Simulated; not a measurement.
# CH₁₀BNSi₂: one molecule under many settings, part 2 of 2

Gaussian basis; the settings change from run to run.

## (9) B3LYP5/def2-TZVPD

This run has charge +1, multiplicity 2, atoms shaken by 0.08 Å, high accuracy.

in.yaml reads:

```yaml
crystal:
  periodic: [false, false, false]
  atoms:
    - {symbol: B, position_ang: [1.045832, 1.608983, -0.117455]}
    - {symbol: N, position_ang: [0.751678, 0.136084, 0.381724]}
    - {symbol: Si, position_ang: [1.441706, -0.868001, 1.402955]}
    - {symbol: Si, position_ang: [-0.560901, -0.528087, -0.962625]}
    - {symbol: C, position_ang: [-2.107869, 0.046378, -0.799208]}
    - {symbol: H, position_ang: [0.732449, 2.017608, -0.948061]}
    - {symbol: H, position_ang: [1.861564, 1.918672, 0.780295]}
    - {symbol: H, position_ang: [2.155559, -1.966363, 0.882272]}
    - {symbol: H, position_ang: [2.153872, -0.009579, 2.277583]}
    - {symbol: H, position_ang: [0.235230, -1.397011, 2.371090]}
    - {symbol: H, position_ang: [0.147294, -0.357418, -2.305524]}
    - {symbol: H, position_ang: [-0.423241, -2.092913, -0.706356]}
    - {symbol: H, position_ang: [-2.493055, 0.080818, 0.309035]}
    - {symbol: H, position_ang: [-2.205482, 1.299736, -0.912740]}
    - {symbol: H, position_ang: [-2.685671, -0.179018, -1.436859]}
basis:
  gaussian: {orbitals: def2-TZVPD}
total_charge: 1
magnetization: {spin_polarized: true, initial_magnetization: 1}
hamiltonian: {xc: {name: B3LYP5}}
accuracy: high
```

Command:

```console
> dft run in.yaml --threads 2 --pin off --events-out ev --progress --plain --max-ram 22528MiB --backend cuda --devices 0, --max-vram 18GiB
```

The program printed, cut to the lines that bear on the results:

```text
Functional definition: B3LYP5
  name "B3LYP5"
  cite "Stephens, Devlin, Chabalowski & Frisch, J. Phys. Chem. 98, 11623 (1994) doi:10.1021/j100096a001"
  cite "Becke, Phys. Rev. A 38, 3098 (1988) doi:10.1103/PhysRevA.38.3098"
  cite "Lee, Yang & Parr, Phys. Rev. B 37, 785 (1988) doi:10.1103/PhysRevB.37.785"
  cite "Vosko, Wilk & Nusair, Can. J. Phys. 58, 1200 (1980) doi:10.1139/p80-159"
[...]
4926 factors; integrals over basis functions are off by at most 3.9e-9 eV
[...]
mean field -19107.02336022 eV, -702.1701572825 hartree, gradient 7.5e-8 eV, S^2 0.759872; 5 other end points of the search recorded, 0 dependent functions left out
reference -19107.02341752 eV, -702.1701593884 hartree; 28, 27 occupied and 259, 260 virtual orbitals, 4926 factors
Total energy: -19107.02341752 eV, -702.1701593884 hartree
```

Wall time 17 s (1 × H100 (card shared with other runs) with 2 threads of AMD EPYC 7R13, shared host); peak host memory 1.4 GiB.

⟨S²⟩ 0.760.

## (10) r2SCAN/cc-pVDZ

This run has atoms shaken by 0.03 Å, high accuracy.

in.yaml reads:

```yaml
crystal:
  periodic: [false, false, false]
  atoms:
    - {symbol: B, position_ang: [1.191966, 1.423124, -0.008973]}
    - {symbol: N, position_ang: [0.733689, 0.173255, 0.160677]}
    - {symbol: Si, position_ang: [1.324708, -0.835351, 1.478266]}
    - {symbol: Si, position_ang: [-0.383528, -0.598648, -1.004585]}
    - {symbol: C, position_ang: [-2.123889, 0.198035, -0.786906]}
    - {symbol: H, position_ang: [0.697642, 2.059583, -0.989429]}
    - {symbol: H, position_ang: [1.934185, 1.968597, 0.668540]}
    - {symbol: H, position_ang: [2.051178, -1.996694, 1.054162]}
    - {symbol: H, position_ang: [2.155014, 0.077158, 2.349341]}
    - {symbol: H, position_ang: [0.170756, -1.373083, 2.279156]}
    - {symbol: H, position_ang: [0.098513, -0.395343, -2.347719]}
    - {symbol: H, position_ang: [-0.473578, -1.997983, -0.672239]}
    - {symbol: H, position_ang: [-2.472065, 0.042710, 0.293055]}
    - {symbol: H, position_ang: [-2.092538, 1.275261, -0.974217]}
    - {symbol: H, position_ang: [-2.798878, -0.215890, -1.431400]}
basis:
  gaussian: {orbitals: cc-pVDZ}
hamiltonian: {xc: {name: r2SCAN}}
accuracy: high
output: {forces: true}
```

Command:

```console
> dft run in.yaml --threads 2 --pin off --events-out ev --progress --plain --max-ram 22528MiB --backend cpu
```

The program printed:

```text
Functional definition: r2SCAN
  name "r2SCAN"
  cite "Furness, Kaplan, Ning, Perdew & Sun, J. Phys. Chem. Lett. 11, 8208 (2020) doi:10.1021/acs.jpclett.0c02405"
  cite "Furness, Kaplan, Ning, Perdew & Sun, J. Phys. Chem. Lett. 11, 9248 (2020) doi:10.1021/acs.jpclett.0c03077"
  parent r2scan
  parameter k0 = 0.174
  parameter k1 = 0.065
  parameter a1 = 4.9479
  exchange = r2scan_x(k0 = k0, k1 = k1, a1 = a1)
  correlation = r2scan_c
3183 factors; integrals over basis functions are off by at most 3.8e-9 eV
mean field evaluation 1: about -19108.4749 eV, gradient 6.8e1 eV
mean field evaluation 2: about -19089.1789 eV, gradient 1.1e2 eV
mean field evaluation 4: about -19118.8779 eV, gradient 7.9e0 eV
mean field evaluation 8: about -19119.0261 eV, gradient 6.6e-2 eV
mean field evaluation 16: about -19119.0262 eV, gradient 1.3e-5 eV
mean field -19119.02616227 eV, -702.6112521219 hartree, gradient 4.7e-8 eV, S^2 0.000000; 0 other end points of the search recorded, 0 dependent functions left out
the calculation of the forces begins
reference -19119.02616326 eV, -702.6112521583 hartree; 28, 28 occupied and 100, 100 virtual orbitals, 3183 factors
Total energy: -19119.02616326 eV, -702.6112521583 hartree
Atom 0 at     1.191966     1.423124    -0.008973 Å, force    -0.965782     2.924560    -2.655801 eV/Å
Atom 1 at     0.733689     0.173255     0.160677 Å, force    -0.648369    -3.171954     0.320063 eV/Å
Atom 2 at     1.324708    -0.835351     1.478266 Å, force    -0.384165     0.850429     1.501697 eV/Å
Atom 3 at    -0.383528    -0.598648    -1.004585 Å, force    -1.507902     1.670694     0.617633 eV/Å
Atom 4 at    -2.123889     0.198035    -0.786906 Å, force     2.481007     0.672078     3.142523 eV/Å
Atom 5 at     0.697642     2.059583    -0.989429 Å, force     0.497320    -0.337594     0.655662 eV/Å
Atom 6 at     1.934185     1.968597     0.668540 Å, force     1.191266     0.645003     1.150304 eV/Å
Atom 7 at     2.051178    -1.996694     1.054162 Å, force     0.742672    -0.904409    -0.559391 eV/Å
Atom 8 at     2.155014     0.077158     2.349341 Å, force    -0.072596    -0.308683    -0.127851 eV/Å
Atom 9 at     0.170756    -1.373083     2.279156 Å, force    -0.027588     0.093346    -0.054520 eV/Å
Atom 10 at     0.098513    -0.395343    -2.347719 Å, force     0.424900     0.054658    -0.967583 eV/Å
Atom 11 at    -0.473578    -1.997983    -0.672239 Å, force     0.089579    -1.111023     0.259470 eV/Å
Atom 12 at    -2.472065     0.042710     0.293055 Å, force     0.346509     0.135905    -1.228467 eV/Å
Atom 13 at    -2.092538     1.275261    -0.974217 Å, force     0.141821     0.252922    -0.001437 eV/Å
Atom 14 at    -2.798878    -0.215890    -1.431400 Å, force    -2.308672    -1.465932    -2.052303 eV/Å
Dipole moment:    -0.175899    -0.256488    -0.026477 e Å
```

It took 15 s on 2 threads of AMD EPYC 7R13, shared host; peak memory 0.63 GiB.

Largest force 4.067 eV/Å, dipole 1.50 D.

## (11) All runs side by side

```
              level  charge  multiplicity  geometry  functions  energy (eV)   time
 B3LYP/x2c-TZVPPall       0             1    scaled        317   -19158.321   10 s
   HSE06/def2-TZVPD      -1             2   relaxed        287   -19113.013   22 s
revPBE0/def2-mTZVPP       0             1    scaled        166   -19148.378   17 s
revPBE0/def2-mTZVPP       1             2   relaxed        166   -19110.565    8 s
    LC-wPBE/cc-pVTZ       0             1    shaken        298   -19118.062    3 s
      B97/def2-TZVP       0             1   relaxed        227   -19153.253    6 s
     revPBE0/STO-3G       0             3   relaxed         43   -18891.417  2.5 s
  B3LYP5/def2-TZVPD       1             2    shaken        287   -19107.023   17 s
     r2SCAN/cc-pVDZ       0             1    shaken        128   -19119.026   15 s
```

## (12) Summary of results

What follows sums up all 2 parts.

```
quantity                   value
    runs                       9
quickest   revPBE0/STO-3G, 2.5 s
 slowest  HSE06/def2-TZVPD, 22 s
```

What this shows: The runs differ in state or geometry as well as level, so their energies can't be set against each other. HSE06/def2-TZVPD took 9 times as long as revPBE0/STO-3G. The jobs differ in tasks and options as well as level. At the PBE0-D4/def2-TZVP geometry and in the same state, runs without warnings or point charges leave forces up to 0.26 eV/Å (B97/def2-TZVP), against 4.1 eV/Å where the atoms were moved.
